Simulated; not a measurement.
# CaCrF6 (database structure): how the settings move a single-point run, part 2 of 2

Aim: see which settings change the result for CaCrF6 (database structure), by how much, and at what cost.

Reference level DFT r2SCAN+U, plane waves, PAW, scalar-relativistic, collinear spin.

## 6. Changed: occupations.method cold, occupations.width 0.001, hubbard.sites [{species: Cr, l: d, u_eff: 8.0}], hubbard.double_counting fll, projectors left out

input.yaml

```yaml
crystal:
  lattice:
    - [2.63534311, 1.52151554, 4.65992471]
    - [-2.63534311, 1.52151554, 4.65992471]
    - [0.0, -3.04303108, 4.65992471]
  atoms:
    - { symbol: Cr, position: [0.0, 0.0, 0.0], spin: 1.8 }
    - { symbol: Ca, position: [0.5, 0.5, 0.5] }
    - { symbol: F, position: [0.22, 0.63, 0.925] }
    - { symbol: F, position: [0.925, 0.22, 0.63] }
    - { symbol: F, position: [0.63, 0.925, 0.22] }
    - { symbol: F, position: [0.78, 0.37, 0.075] }
    - { symbol: F, position: [0.075, 0.78, 0.37] }
    - { symbol: F, position: [0.37, 0.075, 0.78] }
kpoints:
  mp_grid: { grid: [4, 4, 4], shift: [0, 0, 0] }
magnetization:
  spin_polarized: true
scf:
  occupations: { method: cold, width: 0.001 }
hamiltonian:
  pseudopotentials: { kind: paw }
  xc: r2scan
  hubbard: { sites: [{ species: Cr, l: d, u_eff: 8.0 }], double_counting: fll }
basis:
  ecutwfc: 500
output:
  forces: true
  stress: true
  eigenvalues: true
  write_density: true
  write_potential: true
  elf: true
  volumetric_format: npy
```

Run with:

```
$ dft run input.yaml --threads 1 --pin off --max-ram 2560MiB --backend cpu --events-out ev --progress --plain --runs-dir out
```

The log of the run:

```text
Warning: crystal.lattice misses the space group found at crystal.symmetry.tolerance 1.0e-5 in a digit that the deck types, which is why this is a warning: making the lattice exact moves one of its numbers by a whole unit of that number's last typed decimal, or more. The operation that it misses by the most changes a squared length by the fraction 5.85e-7. The run uses the lattice that is a stretch of the typed one, with no rotation, onto the one that keeps every operation to a double's rounding (on a very oblique basis the stretch itself rounds by more); the deck's lattice vector that moved farthest moved by 5.14e-7 Å. To run the lattice as typed, set crystal.symmetry.tolerance under 5.85e-7, the least fraction by which an operation that the lattice misses changes a squared length (the same key also sets how far an atom may lie from its image, so lowering it can lose operations that the atoms keep only within it), or set crystal.symmetry.detect: false (a key that needs symmetry detection or time reversal refuses this as the deck is read). crystal.lattice made exact, in Å and degrees: [[2.6353426648928355, 1.5215157969827844, 4.65992471], [-2.6353426648928355, 1.5215157969827844, 4.65992471], [0.0, -3.043031593965569, 4.65992471]]. Pasted over the deck's crystal.lattice, beside positions in fractional coordinates, it runs the same cell (given as lengths and angles, that cell in the form's own orientation, a rigid turn of the misfit's size from the one run here, for which a checkpoint.post_process_only pass over this run's state can be refused: where this run relaxes nothing, give such a pass this deck's own crystal.lattice, as typed; behind a relaxation, as crystal.lattice, the state's own cell, identity.cell in its checkpoint.json), and a matrix so pasted ends this notice, except on a very skew basis of the lattice, where the rounding of the pasted numbers themselves can read as a misfit: the cell is then moved again, and that move is told again. The lattice as run is in this notice's lattice.as_run_ang field (Run.prep()["deck_notices"] in Python, the deck_notice line of an events file, deck_notices of dft run --dry-run=json, or deck_notices in record.json in the deck's checkpoint.write directory).
Warning: RAYON_NUM_THREADS=1 ignored (pool sized by the plan → 1); use --threads N
Cr: projections on atomic orbitals take those of the free atom [Ne] 3s2 3p6 3d5 4s1, of charge +0.00 (hamiltonian.pseudopotentials.projection_atoms); the dataset's partial waves leave at most 7.0e-7 of an orbital's norm unspanned inside its sphere
Ca: projections on atomic orbitals take those of the free atom [Ne] 3s2 3p6 4s2, of charge +0.00 (hamiltonian.pseudopotentials.projection_atoms); the dataset's partial waves leave at most 2.9e-7 of an orbital's norm unspanned inside its sphere
F: projections on atomic orbitals take those of the free atom [He] 2s2 2p5, of charge +0.00 (hamiltonian.pseudopotentials.projection_atoms); the dataset's partial waves leave at most 1.6e-8 of an orbital's norm unspanned inside its sphere
Engine: dft, x86_64-unknown-linux-gnu
Pseudopotentials: kind: paw
Pseudopotential: Cr, paw, valence charge 14, recommended cutoff 500 eV (meta_gga), Cr.paw
Pseudopotential: Ca, paw, valence charge 10, recommended cutoff 500 eV (meta_gga), Ca.paw
Pseudopotential: F, paw, valence charge 7, recommended cutoff 500 eV (meta_gga), F.paw
Functional definition: r2SCAN
  parameter k0 = 0.174
  parameter k1 = 0.065
  parameter a1 = 4.9479
  exchange = r2scan_x(k0 = k0, k1 = k1, a1 = a1)
  correlation = r2scan_c
Crystal: 8 atoms, lattice volume = 112.110 Å³
Basis set: ecut = 500 eV, 2825 PW (Γ), exchange–correlation on 180×180×180 points (64 copies of the dense FFT grid, shifted against one another)
Bands: 42, of which v1, the nominal top of the filled ones, is band 33 counted from 1 (32 counted from 0)
Symmetry: 6 space group operations
Space group: R-3 (ITA 148), of the structure as read, at distance tolerance 4.8e-5 Å
Magnetic group: BNS 148.17 (UNI 1247), of the structure as read, at distance tolerance 4.8e-5 Å
k-points: 14 of 64
Non-local potential: Cr, projectors of the file, l = 0: 3, l = 1: 2, l = 2: 3, l = 3: 1
Non-local potential: Ca, projectors of the file, l = 0: 3, l = 1: 2, l = 2: 2
Non-local potential: F, projectors of the file, l = 0: 2, l = 1: 2, l = 2: 1
PAW form: soft (Blöchl's): semilocal exchange-correlation on the pseudo side does not see the compensation charge
PAW frozen core: Cr, regenerated for the run's functional (the file was generated under x = pbe(κ = 0.804, μ = 0.2195149727645171), c = pbe(β = 0.06672455060314922))
PAW frozen core: Ca, regenerated for the run's functional (the file was generated under x = pbe(κ = 0.804, μ = 0.2195149727645171), c = pbe(β = 0.06672455060314922))
PAW frozen core: F, regenerated for the run's functional (the file was generated under x = pbe(κ = 0.804, μ = 0.2195149727645171), c = pbe(β = 0.06672455060314922))
PAW one-centre angular grid: Cr, 590 points (default); XC on 160 Gauss nodes
PAW one-centre angular grid: Ca, 302 points (default); XC on 160 Gauss nodes
PAW one-centre angular grid: F, 302 points (default); XC on 160 Gauss nodes
Initial density: superposition of atomic densities (chi_scale 0.1, normalization cell, long waves kept (reshape's long-wave potential 0.01 eV rms))
Starting moments: Σ|m| = 1.8 μB on 1 of 8 sites
Initial wavefunctions: pseudopotential atomic-orbital guess
Functional: x = r2scan, c = r2scan; τ floored in thin density (d = 2e-4 eV/Å³)
SCF iter   1: F=—  HF=-10065.898844 eV  |F-HF|=—  |Δ(HF+E_count)|=         —  Δρ=9.23e-2 (↑9.23e-2 ↓4.15e-2)  dr2=1.31e1  dr2_τ=1.29e-1  dr2_m=2.29e0  M=2.000 μB ∫|m|=3.445 μB  β_m=1.00  ethr=3.10e-3  ⟨swp⟩=9.2  Hψ=5403  notcnv=0
preconditioner: auto → Resta (q_TF=auto, 2.498 Å⁻¹)  ε∞=4.9  [insulator: Δε(μ)=0.006 eV  Ē_g=13.218 eV  σ=0.001 eV  W_gap=0.67  n_scr=26 (ndim 8)  ℏωp=26.2 eV  f_vac=0.069  D(μ)=48.21/eV (n_scr^D=1308)  ε∞_Penn≈4.9]
spin=Collinear: Resta preconditioning applied to the charge; magnetization (m = ρ↑ − ρ↓) channel mixes plain (no charge-response kernel on spin).
SCF iter   2: F=—  HF=-10064.554217 eV  |F-HF|=—  |Δ(HF+E_count)|=    1.34e0  Δρ=2.95e-2 (↑2.95e-2 ↓2.09e-2)  dr2=3.65e0  dr2_τ=5.13e-2  dr2_m=8.94e-2  M=2.000 μB ∫|m|=3.182 μB  β_m=0.30  ethr=3.10e-3  ⟨swp⟩=2.9  Hψ=2659  notcnv=0  defer=65  κ⁻¹=1.0e0(r=1)
SCF iter   3: F=—  HF=-10065.395803 eV  |F-HF|=—  |Δ(HF+E_count)|=   8.42e-1  Δρ=2.31e-2 (↑2.31e-2 ↓1.56e-2)  dr2=2.24e0  dr2_τ=1.30e-2  dr2_m=5.91e-2  M=2.000 μB ∫|m|=3.137 μB  β_m=0.30  ethr=3.10e-3  ⟨swp⟩=3.0  Hψ=1563  notcnv=0  defer=55  κ⁻¹=1.8e-2(r=2)
SCF iter   4: F=—  HF=-10065.665870 eV  |F-HF|=—  |Δ(HF+E_count)|=   2.70e-1  Δρ=2.26e-2 (↑2.26e-2 ↓1.15e-2)  dr2=1.12e0  dr2_τ=2.14e-2  dr2_m=5.55e-2  M=2.000 μB ∫|m|=3.471 μB  β_m=1.00  ethr=3.10e-3  ⟨swp⟩=4.7  Hψ=2827  notcnv=0  defer=63  κ⁻¹=3.9e-4(r=3)
SCF iter   5: F=—  HF=-10065.729759 eV  |F-HF|=—  |Δ(HF+E_count)|=   6.39e-2  Δρ=1.00e-2 (↑1.00e-2 ↓5.22e-3)  dr2=1.71e-1  dr2_τ=5.79e-3  dr2_m=2.97e-2  M=2.000 μB ∫|m|=3.189 μB  β_m=0.30  ethr=1.70e-3  ⟨swp⟩=2.6  Hψ=2260  notcnv=0  defer=87  κ⁻¹=3.4e-4(r=4)
SCF iter   6: F=—  HF=-10065.935189 eV  |F-HF|=—  |Δ(HF+E_count)|=         —  Δρ=1.19e-2 (↑1.19e-2 ↓3.00e-3)  dr2=1.88e-1  dr2_τ=2.61e-3  dr2_m=3.59e-2  M=2.000 μB ∫|m|=3.086 μB  β_m=0.30  ethr=2.59e-4  ⟨swp⟩=3.6  Hψ=2187  notcnv=0  defer=92
Mixer restart at iter 6: flushing history
SCF iter   7: F=—  HF=-10066.029204 eV  |F-HF|=—  |Δ(HF+E_count)|=   9.40e-2  Δρ=6.32e-3 (↑6.32e-3 ↓2.64e-3)  dr2=4.51e-2  dr2_τ=8.88e-4  dr2_m=1.50e-2  M=2.000 μB ∫|m|=3.083 μB  β_m=1.00  ethr=2.59e-4  ⟨swp⟩=2.6  Hψ=1686  notcnv=0  defer=90  κ⁻¹=1.0e0(r=1)
SCF iter   8: F=—  HF=-10066.090768 eV  |F-HF|=—  |Δ(HF+E_count)|=   6.16e-2  Δρ=1.53e-3 (↑1.45e-3 ↓1.53e-3)  dr2=5.53e-3  dr2_τ=2.13e-4  dr2_m=1.77e-4  M=2.000 μB ∫|m|=3.060 μB  β_m=0.30  ethr=6.83e-5  ⟨swp⟩=3.1  Hψ=2346  notcnv=0  defer=86  κ⁻¹=7.3e-3(r=2)
SCF iter   9: F=—  HF=-10066.120604 eV  |F-HF|=—  |Δ(HF+E_count)|=   2.98e-2  Δρ=2.31e-3 (↑2.31e-3 ↓5.19e-4)  dr2=8.84e-3  dr2_τ=1.03e-4  dr2_m=1.19e-3  M=2.000 μB ∫|m|=3.011 μB  β_m=1.00  ethr=8.37e-6  ⟨swp⟩=2.3  Hψ=2307  notcnv=0  defer=86
[... 1 line left out ...]
spin-set hold released at iteration 9 (site moments contracting): the magnetisation degrees of freedom join the quasi-Newton model from the next iteration; the mixer history was flushed
[... 21 lines left out ...]
iteration 24: the input's own smearing fills from here on; a Gaussian of 0.001 eV has filled iterations ahead of it
[... 6 lines left out ...]
SCF 1 converged in 30 iterations: F = -10066.209733 eV  dr2 = 1.98e-8
Initial density: read from a saved state, or passed on in memory by an earlier SCF of this step, an earlier step, the calling program or the single point that the run made first
Starting moments: Σ|m| = 1.8 μB on 1 of 8 sites; this step starts from the density that it was given
Initial wavefunctions: those read from a saved state, or passed on in memory by an earlier step or the calling program
[... 2 lines left out ...]
preconditioner: auto → Resta (q_TF=auto, 2.498 Å⁻¹)  ε∞=3.7  [insulator: Δε(μ)=2.478 eV  Ē_g=15.860 eV  σ=0.100 eV  W_gap=1.00  n_scr=26 (ndim 8)  ℏωp=26.2 eV  f_vac=0.211  D(μ)=0.00/eV (n_scr^D=0)  ε∞_Penn≈3.7]
spin=Collinear: Resta preconditioning applied to the charge; magnetization (m = ρ↑ − ρ↓) channel mixes plain (no charge-response kernel on spin).
[... 1 line left out ...]
SCF 2 converged in 2 iterations: F = -10066.209734 eV  dr2 = 1.16e-8
Symmetry: 2 space group operations
k-points: 36 of 64
[... 2 lines left out ...]
spin=Collinear: Resta preconditioning applied to the charge; magnetization (m = ρ↑ − ρ↓) channel mixes plain (no charge-response kernel on spin).
[... 4 lines left out ...]
an SCF along what the orbitals of the run's state read of its open shells (or to have them read: on a GPU, or by another smearing), with 4 of the crystal's symmetry operations given up (36 k-points in place of 14), reached no lower state that the run goes on to. This is no proof of a minimum
[... 2 lines left out ...]
spin=Collinear: Resta preconditioning applied to the charge; magnetization (m = ρ↑ − ρ↓) channel mixes plain (no charge-response kernel on spin).
SCF iter   2: F=—  HF=-10070.793842 eV  |F-HF|=—  |Δ(HF+E_count)|=    4.58e0  Δρ=1.21e-1 (↑1.21e-1 ↓7.00e-2)  dr2=4.71e1  dr2_τ=3.47e-1  dr2_m=8.66e-1  M=2.479 μB ∫|m|=3.356 μB  ethr=1.52e-6  ⟨swp⟩=1.0  Hψ=6896  notcnv=0
preconditioner: auto → none  [metal: Δε(μ)=0.029 eV  Ē_g=15.037 eV  σ=0.100 eV  W_gap=0.07  n_scr=26 (ndim 8)  ℏωp=26.2 eV  f_vac=0.209  D(μ)=7.56/eV (n_scr^D=70)]
SCF iter   3: F=—  HF=-10066.273261 eV  |F-HF|=—  |Δ(HF+E_count)|=    4.52e0  Δρ=9.56e-3 (↑9.56e-3 ↓6.92e-3)  dr2=3.66e-1  dr2_τ=2.26e-3  dr2_m=2.39e-3  M=2.000 μB ∫|m|=2.466 μB  ethr=1.29e-5  ⟨swp⟩=1.0  Hψ=3833  notcnv=0
SCF iter   4: F=—  HF=-10066.209727 eV  |F-HF|=—  |Δ(HF+E_count)|=   6.35e-2  Δρ=1.64e-4 (↑1.64e-4 ↓9.10e-5)  dr2=6.25e-5  dr2_τ=6.48e-7  dr2_m=2.96e-6  M=2.000 μB ∫|m|=2.554 μB  ethr=1.52e-6  ⟨swp⟩=1.0  Hψ=2841  notcnv=0
an SCF towards Hund's moment on open shells that bore less, with the run's symmetry operations kept, reached no lower state that the run goes on to. This is no proof of a minimum
iter 1 solved again at ethr=1.74e-11 eV; its pass at ethr=1.52e-6 eV (dr2=1.15e-8 eV) is discarded
SCF iter   1: F=—  HF=-10066.209734 eV  |F-HF|=—  |Δ(HF+E_count)|=         —  Δρ=3.22e-6 (↑3.22e-6 ↓2.29e-6)  dr2=1.15e-8  dr2_τ=4.25e-10  dr2_m=5.64e-10  M=2.000 μB ∫|m|=2.554 μB  ethr=1.74e-11  ⟨swp⟩=1.0  Hψ=5308  notcnv=0
spin=Collinear: Resta preconditioning applied to the charge; magnetization (m = ρ↑ − ρ↓) channel mixes plain (no charge-response kernel on spin).
SCF iter   2: F=—  HF=-10079.009258 eV  |F-HF|=—  |Δ(HF+E_count)|=    1.28e1  Δρ=1.52e-1 (↑1.52e-1 ↓4.45e-2)  dr2=4.36e1  dr2_τ=4.50e-1  dr2_m=3.61e0  M=2.000 μB ∫|m|=2.426 μB  ethr=1.52e-6  ⟨swp⟩=1.0  Hψ=7773  notcnv=0
SCF iter   3: F=—  HF=-10066.613465 eV  |F-HF|=—  |Δ(HF+E_count)|=    1.24e1  Δρ=5.43e-2 (↑5.43e-2 ↓2.99e-3)  dr2=3.84e0  dr2_τ=5.62e-2  dr2_m=7.42e-1  M=2.000 μB ∫|m|=3.652 μB  ethr=5.93e-5  ⟨swp⟩=1.0  Hψ=5586  notcnv=0
SCF iter   4: F=—  HF=-10066.057086 eV  |F-HF|=—  |Δ(HF+E_count)|=   5.56e-1  Δρ=5.25e-3 (↑5.25e-3 ↓1.12e-3)  dr2=1.69e-2  dr2_τ=5.42e-4  dr2_m=1.01e-2  M=2.002 μB ∫|m|=3.711 μB  ethr=1.10e-5  ⟨swp⟩=1.0  Hψ=4323  notcnv=0
SCF iter   5: F=—  HF=-10066.210234 eV  |F-HF|=—  |Δ(HF+E_count)|=   1.53e-1  Δρ=1.50e-3 (↑1.50e-3 ↓1.19e-3)  dr2=2.28e-3  dr2_τ=2.02e-4  dr2_m=3.92e-4  M=2.000 μB ∫|m|=2.580 μB  ethr=2.37e-6  ⟨swp⟩=1.0  Hψ=4645  notcnv=0
SCF iter   6: F=—  HF=-10066.209743 eV  |F-HF|=—  |Δ(HF+E_count)|=   4.91e-4  Δρ=1.81e-4 (↑1.81e-4 ↓9.44e-5)  dr2=7.39e-5  dr2_τ=1.11e-6  dr2_m=4.42e-6  M=2.000 μB ∫|m|=2.555 μB  ethr=1.52e-6  ⟨swp⟩=1.0  Hψ=3704  notcnv=0
an SCF towards Hund's moment on open shells that bore less, with the run's symmetry operations kept, reached no lower state that the run goes on to. This is no proof of a minimum
this state was not tested for a lower state beside it, because cold or Methfessel-Paxton smearing, or corrected tetrahedra, fill the levels in a way that the test cannot read (fill_not_monotonic; see scf.lower_state_search)
SCF converged after 30 iterations
Magnetization: 2.0000 μB (34.0000 up, 32.0000 down)
Absolute magnetization: 2.5589 μB (∫|ρ↑−ρ↓|, with the PAW one-centre terms)
Spin contamination: 0.0654 ħ² per cell (⟨S²⟩ above its minimum at these occupations)
Per-site moments (μB) at R_I (Å): [(1.8506914970034796, 0.773575758109869), (4.022859020471156e-5, 0.9338055437677267), (-0.038925595706289874, 0.773575758109869), (-0.03892559570628983, 0.7735757581098691), (-0.038925595706289756, 0.7735757581098691), (-0.03892559570628995, 0.7735757581098691), (-0.03892559570628971, 0.7735757581098692), (-0.03892559570628971, 0.7735757581098691)]
Free energy (F): -10066.209733 eV
Harris-Foulkes:  -10066.209733 eV  (|F-HF|=6.58e-8)
Internal energy: -10066.209733 eV  (E = F + TS)
E sigma→0 (E₀):  -10066.209733 eV
Fermi energy:    1.660848 eV
Step filling:    the computed levels leave a gap of 2.4779 eV = 2477.9 smearing widths at the electron count; against every level under it full and every level over it empty, smearing changes F+E_penalty+E_count by +0.00e0 meV and its σ→0 estimate by +0.00e0 meV
--- Per-component energies (eV) ---
  E_band       = -885.710321
  E_kinetic    = 1856.151162
  E_local      = -6909.835671  (includes V_loc(G=0)·N_el)
  E_nonlocal   = 570.960792
  E_hartree    = 2661.765639
  E_xc         = -747.887152
  E_vxc        = -1088.522385  (∫ρ·V_xc dr)
  E_hubbard    = 5.276908  (on-site DFT+U / exact-exchange correction)
  E_vhub       = -4.109080  (the Hubbard potential's part of the band-sum identity)
  E_paw        = -3276.624345  (= ΣΔE_a)
  E_vpaw       = -709.781101  (= ΣTr[D̂ρ^β])
  E_aug_tail   = 0.006520  (compensation charges beyond the density's cutoff)
  E_vtau       = 75.890766  (kinetic-family band-sum trace: ∫τ·v_τ [+ j·A + Jᵃ·Aᵃ] dr)
  E_ewald      = -4225.342243
  E_core_change = -0.681342  (= ΣΔE_core)
  E_smearing   = -0.000000  (= −TS)
  E_closure    = 0.000000  (closes the sum)
  Σ components = -10066.209733   (vs F -10066.209733, Δ=0.00e0)
--- Forces (eV/Å), atoms counted from 1 ---
  atom   1  Cr     0.00000000     0.00000000    -0.00000000
  atom   2  Ca     0.00000000     0.00000000    -0.00000000
  atom   3  F     -0.73645571     0.02840794     0.27785543
  atom   4  F      0.34362586    -0.65199333     0.27785543
  atom   5  F      0.39282986     0.62358538     0.27785543
  atom   6  F      0.73645571    -0.02840794    -0.27785543
  atom   7  F     -0.34362586     0.65199333    -0.27785543
  atom   8  F     -0.39282986    -0.62358538    -0.27785543
  max |Σ_I F_I| component: 1.67e-16 eV/Å
--- Stress (GPa, compression-positive) ---
       -4.629169      -0.000163      -0.000000
        0.000163      -4.629169       0.000000
       -0.000000       0.000000      -1.947868
  P = ⅓ Tr σ = -3.7354 GPa (-37.354 kbar)
--- Band table (eV; the first three rows and the last of 28) ---
  k-point 0 ↑: bands = ["-76.0138", "-46.1474", "-46.0066", "-46.0066", "-36.6796", "-21.0805", "-20.5892", "-20.5892", "-20.5698", "-20.5229", "-20.5229", "-16.6488", "-16.6488", "-16.6382", "-5.8521", "-5.8521", "-2.9336", "-2.9336", "-2.8527", "-1.9865", "-1.7220", "-1.7220", "-1.4949", "-0.6241", "-0.3170", "-0.3170", "-0.1146", "-0.0212", "-0.0212", "0.0709", "0.0709", "0.1551", "0.1551", "0.2009", "2.8991", "4.7181", "4.7181", "9.3612", "10.9279", "10.9279", "10.9753", "12.7604"]
  k-point 1 ↑: bands = ["-76.0138", "-46.1474", "-46.0067", "-46.0067", "-36.6795", "-21.0983", "-20.6332", "-20.6114", "-20.5650", "-20.4976", "-20.4651", "-16.6599", "-16.6484", "-16.6457", "-5.8325", "-5.7831", "-2.8958", "-2.8765", "-2.7490", "-1.9493", "-1.8589", "-1.6745", "-1.5670", "-0.6792", "-0.4733", "-0.3992", "-0.1487", "-0.1304", "-0.1134", "0.0537", "0.0817", "0.1331", "0.2272", "0.3135", "2.9899", "4.7610", "4.7928", "10.1427", "10.8474", "10.8879", "10.9299", "12.5971"]
  k-point 2 ↑: bands = ["-76.0139", "-46.1474", "-46.0067", "-46.0067", "-36.6793", "-21.1134", "-20.6617", "-20.6316", "-20.5600", "-20.4754", "-20.4246", "-16.6730", "-16.6528", "-16.6464", "-5.8143", "-5.7115", "-2.8553", "-2.8115", "-2.5964", "-2.0759", "-1.8202", "-1.6508", "-1.5932", "-0.9215", "-0.6846", "-0.4894", "-0.1957", "-0.1790", "-0.1109", "0.0557", "0.0634", "0.2254", "0.2350", "0.4212", "3.0734", "4.8071", "4.8691", "10.7615", "10.7822", "10.8832", "11.9206", "12.0109"]
  k-point 13 ↓: bands = ["-73.0934", "-43.8029", "-42.7355", "-42.7355", "-36.6795", "-21.1995", "-20.6714", "-20.6714", "-20.5924", "-20.5516", "-20.5516", "-16.6691", "-16.6540", "-16.6540", "-2.5998", "-2.3870", "-2.3870", "-1.9963", "-1.9963", "-1.6378", "-1.4630", "-1.2835", "-1.2835", "-0.8567", "-0.6938", "-0.5765", "-0.5765", "-0.1011", "-0.1011", "0.0745", "0.2089", "0.2089", "5.3424", "6.7404", "6.7404", "7.1469", "7.1469", "10.7949", "10.8430", "10.8430", "11.7632", "11.9643"]
Occupation matrices written to <dir>
```

Run time: 6.1 min. Hardware: 1 thread of Intel Xeon Platinum 8488C (Sapphire Rapids), shared host; peak memory 1.6 GiB.

Changing the smearing and Hubbard U moves the energy by +214.9 meV/atom (σ→0 values), and the absolute moment goes from 2.48 to 2.56 μB and the largest force goes from 0.82 to 0.79 eV/Å. The U term adds an energy of its own, so the shift says nothing about which run is better.

## 7. All runs together

This closing draws on all 2 parts.

```tsv
run	ending	energy change	pressure (GPa)	abs. moment (μB)	force (eV/Å)	cycles	time
reference	converged	0	-3.9	2.48	0.82	21	3.8 min
1: mixing.algorithm msr1, mixing.beta 0.2, mixing.ndim 16, scf.algorithm direct_min	converged	0.0 meV/atom	-3.9	2.48	0.82	14	4.4 min
2: ecutwfc 550 eV	converged	-2.1 meV/atom	-3.9	2.48	0.82	21	5.4 min
3: dr2_threshold 1.0e-05, xc_grid 3	converged	0.0 meV/atom	-3.9	2.47	0.82	16	3.7 min
4: occupations.method cold, occupations.width 0.001, hubbard.sites [{species: Cr, l: d, u_eff: 8.0}], hubbard.double_counting fll, projectors left out	converged	+214.9 meV/atom (σ→0) (U changed: no physical gain or loss)	-3.7	2.56	0.79	30	6.1 min
```

Times don't compare one to one where runs were asked for different outputs or read a saved state (see the inputs); cycles may leave out searches for a lower state.

Residual by cycle in the longest SCF loop of each run; runs are numbered as in the table. The quantity is the density residual dr2, in eV.

```tsv
cycle	reference	run 1	run 2	run 3	run 4
1	12.5	12.3	12.5	12.5	13.1
4	0.355	0.559	0.356	0.355	1.12
6	0.0368	0.0669	0.0369	0.0368	0.188
9	0.00941	0.00483	0.00945	0.00941	0.00884
12	6.9e-4	1.9e-7	6.9e-4	6.9e-4	0.00723
14	5.8e-5	1.4e-8	5.8e-5	5.8e-5	0.538
17	2.5e-6	-	2.5e-6	-	0.00302
19	3.0e-7	-	3.0e-7	-	1.1e-4
22	-	-	-	-	2.1e-4
25	-	-	-	-	1.8e-6
27	-	-	-	-	2.0e-6
30	-	-	-	-	2.0e-8
```

What this shows: Of the converged runs whose energies compare with the reference's, «ecutwfc 550 eV» moves the energy most (-2.1 meV/atom). A changed U is a change of model: its shifts are not errors of convergence.

Caveats on the reference run: its magnetic state comes from one start and may not be the lowest.
